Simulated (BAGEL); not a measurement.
**SiHCl3 (trichlorosilane): B3LYP/def2-SVPD (density fitting with cc-pvqz-jkfit)**

What is the energy change on altering one bond length of SiHCl3 (trichlorosilane) at B3LYP/def2-SVPD (density fitting with cc-pvqz-jkfit)? 

The results are computed with BAGEL 1.2.2.

9 further runs of the same task are left out: 5 that didn't finish, 4 set aside as unsound or not needed.

**What was measured.**

From NIST CCCBDB, for the gas: dipole moment 0.86 D.

How close the calculation comes is told below.

**1. Starting point**

The species is SiHCl3 (5 atoms), meant as a singlet with charge 0. SMILES: `Cl[SiH](Cl)Cl`. The coordinates come from a PBE0-D4/def2-TZVP relaxation.

Bond lengths: Cl1–Si2 2.030 Å, Si2–Cl3 2.030 Å, Si2–Cl4 2.030 Å, Si2–H5 1.469 Å. Angles: Cl1–Si2–Cl3 109.5°, Cl1–Si2–Cl4 109.5°, Cl3–Si2–Cl4 109.5°, Cl1–Si2–H5 109.5°, Cl3–Si2–H5 109.4°, Cl4–Si2–H5 109.4°.

**2. The energy at B3LYP/def2-SVPD (density fitting with cc-pvqz-jkfit)**

Contents of job.json:

```json
{ "bagel": [

{
  "title": "molecule",
  "basis": "def2-svpd.json",
  "df_basis": "cc-pvqz-jkfit",
  "angstrom": "true",
  "geometry": [
    { "atom": "Cl", "xyz": [    1.690930,   -0.571430,    0.891880 ] },
    { "atom": "Si", "xyz": [   -0.081300,   -0.012690,    0.075440 ] },
    { "atom": "Cl", "xyz": [    0.017700,    1.933700,   -0.491290 ] },
    { "atom": "Cl", "xyz": [   -0.476020,   -1.170520,   -1.544190 ] },
    { "atom": "H", "xyz": [   -1.151310,   -0.179060,    1.068150 ] }
  ]
},
{ "title": "ks", "xc_func": "b3lyp" },
{ "title": "print", "file": "orbitals.molden", "orbitals": "true" }

]}
```

The basis set def2-SVPD is read from a file made from the Basis Set Exchange's data (not shown).

Launch:

```console
$ BAGEL_NUM_THREADS=1 BAGEL job.json > job.out
```

What it wrote:

```text
* using 1 threads per process

  ===============================================================
  ===============================================================

  *** Geometry ***

  { "atom" : "Cl", "xyz" : [      3.195395,     -1.079846,      1.685409 ] },
  { "atom" : "Si", "xyz" : [     -0.153635,     -0.023981,      0.142561 ] },
  { "atom" : "Cl", "xyz" : [      0.033448,      3.654163,     -0.928404 ] },
  { "atom" : "Cl", "xyz" : [     -0.899547,     -2.211962,     -2.918096 ] },
  { "atom" : "H", "xyz" : [     -2.175661,     -0.338374,      2.018511 ] },

  Number of auxiliary basis functions:      643

  Since a DF basis is specified, we compute 2- and 3-index integrals:
    o Being stored without compression. Storage requirement is 0.066 GB

  Number of basis functions:      113
  Number of electrons      :       66

    * METHOD: MOLECULE                             0.45

  *** Kohn-Sham DFT ***

    * Removing 9088 points whose weight is below 1.00e-10
    * Grid points: 65442

  === Nuclear Repulsion ===
   338.9908477643

       - DIIS with orbital gradients will be used.

  === KS iteration (b3lyp / def2-svpd.json) ===
      0      -1646.28712354          0.09608677           0.51
      1      -1643.57972933          0.09480365           0.50
      2      -1657.78322196          0.08784647           0.50
      3      -1669.27305982          0.02612548           0.50
      4      -1669.96572458          0.02323357           0.49
      5      -1670.36800779          0.00588308           0.49
      6      -1670.38535839          0.00375505           0.50
      7      -1670.39440804          0.00099732           0.49
      8      -1670.39523079          0.00029833           0.52
      9      -1670.39532526          0.00008167           0.50
     10      -1670.39533257          0.00000934           0.50
     11      -1670.39533264          0.00000605           0.51
     12      -1670.39533268          0.00000164           0.50
     13      -1670.39533268          0.00000048           0.48
     14      -1670.39533268          0.00000025           0.49
     15      -1670.39533268          0.00000002           0.49
     16      -1670.39533268          0.00000001           0.49
     17      -1670.39533268          0.00000000           0.49
    * SCF iteration converged.

    * Permanent dipole moment:
           (    0.249167,     0.038811,    -0.231297) a.u.

    * METHOD: KS                                   9.31

    * METHOD: PRINT                                0.03

  ===============================================================
```

It took 10 s on 1 thread of Arm Neoverse V1, shared host; peak memory 0.42 GiB.

**3. The distorted shape, same level**

Contents of input.json:

```json
{ "bagel": [

{
  "title": "molecule",
  "basis": "def2-svpd.json",
  "df_basis": "cc-pvqz-jkfit",
  "angstrom": "true",
  "geometry": [
    { "atom": "Cl", "xyz": [       1.611732,      -2.128501,       1.345252 ] },
    { "atom": "Si", "xyz": [      -0.160498,      -1.569761,       0.528812 ] },
    { "atom": "Cl", "xyz": [       0.017700,       1.933700,      -0.491290 ] },
    { "atom": "Cl", "xyz": [      -0.555218,      -2.727591,      -1.090818 ] },
    { "atom": "H", "xyz": [      -1.230508,      -1.736131,       1.521522 ] }
  ]
},

{
  "title": "ks",
  "xc_func": "b3lyp",
  "charge": 0
},

{
  "title": "print",
  "file": "orbitals.molden",
  "orbitals": "true"
}

]}
```

The basis set def2-SVPD is read from a file made from the Basis Set Exchange's data (not shown).

Launch:

```console
$ BAGEL_NUM_THREADS=1 BAGEL input.json > input.out
```

What it wrote:

```text
* using 1 threads per process

  ===============================================================
  ===============================================================

  *** Geometry ***

  { "atom" : "Cl", "xyz" : [      3.045732,     -4.022284,      2.542158 ] },
  { "atom" : "Si", "xyz" : [     -0.303297,     -2.966418,      0.999310 ] },
  { "atom" : "Cl", "xyz" : [      0.033448,      3.654163,     -0.928404 ] },
  { "atom" : "Cl", "xyz" : [     -1.049210,     -5.154400,     -2.061347 ] },
  { "atom" : "H", "xyz" : [     -2.325323,     -3.280812,      2.875260 ] },

  Number of auxiliary basis functions:      643

  Since a DF basis is specified, we compute 2- and 3-index integrals:
    o Being stored without compression. Storage requirement is 0.066 GB

  Number of basis functions:      113
  Number of electrons      :       66

    * METHOD: MOLECULE                             0.44

  *** Kohn-Sham DFT ***

    * Removing 7784 points whose weight is below 1.00e-10
    * Grid points: 66746

  === Nuclear Repulsion ===
   282.6761699157

       - DIIS with orbital gradients will be used.

  === KS iteration (b3lyp / def2-svpd.json) ===
      0      -1639.36764519          0.08943748           0.50
      1      -1567.43124598          0.11586571           0.49
      2      -1446.98448460          0.12309355           0.51
      3      -1660.56895536          0.08824059           0.50
      4      -1667.82102781          0.03853297           0.49
      5      -1669.41623112          0.03016452           0.49
      6      -1670.19778545          0.00838148           0.50
      7      -1670.15903468          0.00701795           0.50
      8      -1670.19151820          0.00736620           0.50
      9      -1670.25714240          0.00154879           0.49
     10      -1670.25893017          0.00106608           0.51
     11      -1670.26022089          0.00034164           0.51
     12      -1670.26037080          0.00006072           0.49
     13      -1670.26037427          0.00003113           0.50
     14      -1670.26037563          0.00000390           0.50
     15      -1670.26037564          0.00000149           0.50
     16      -1670.26037565          0.00000034           0.50
     17      -1670.26037565          0.00000012           0.51
     18      -1670.26037565          0.00000006           0.49
     19      -1670.26037565          0.00000006           0.49
     20      -1670.26037565          0.00000003           0.52
     21      -1670.26037565          0.00000002           0.52
     22      -1670.26037565          0.00000001           0.50
    * SCF iteration converged.

    * Permanent dipole moment:
           (    0.242431,     2.527563,    -0.837327) a.u.

    * METHOD: KS                                  11.83

    * METHOD: PRINT                                0.03

  ===============================================================
```

It took 13 s on 1 thread of Arm Neoverse V1, shared host; peak memory 0.42 GiB.

**4. Summary of results**

At B3LYP/def2-SVPD (density fitting with cc-pvqz-jkfit):

```
                                                           quantity           value
                                          first shape: total energy  -1670.39533 Eh
                                         first shape: dipole moment          0.87 D
                                           first shape: HOMO energy        -9.19 eV
                                           first shape: LUMO energy        -0.65 eV
                                         first shape: HOMO–LUMO gap         8.54 eV
                                      distorted shape: total energy  -1670.26038 Eh
                                     distorted shape: dipole moment          6.80 D
                                       distorted shape: HOMO energy        -7.29 eV
                                       distorted shape: LUMO energy        -5.48 eV
                                     distorted shape: HOMO–LUMO gap         1.82 eV
energy change with the Si2–Cl3 bond stretched from 2.030 to 3.653 Å        3.672 eV
```

One bond (distorted shape) is far stretched, which a spin-restricted single reference describes badly; a broken-symmetry solution may lie lower. With the Si2–Cl3 bond stretched from 2.030 to 3.653 Å the energy rises by 3.67 eV (354 kJ/mol). The first shape isn't relaxed at this level, so the change isn't measured from a minimum. A restricted reference can't describe the breaking bond well at this length. Experiment gives 0.86 D for the dipole moment (NIST CCCBDB), so the computed value is within 0.01 D.
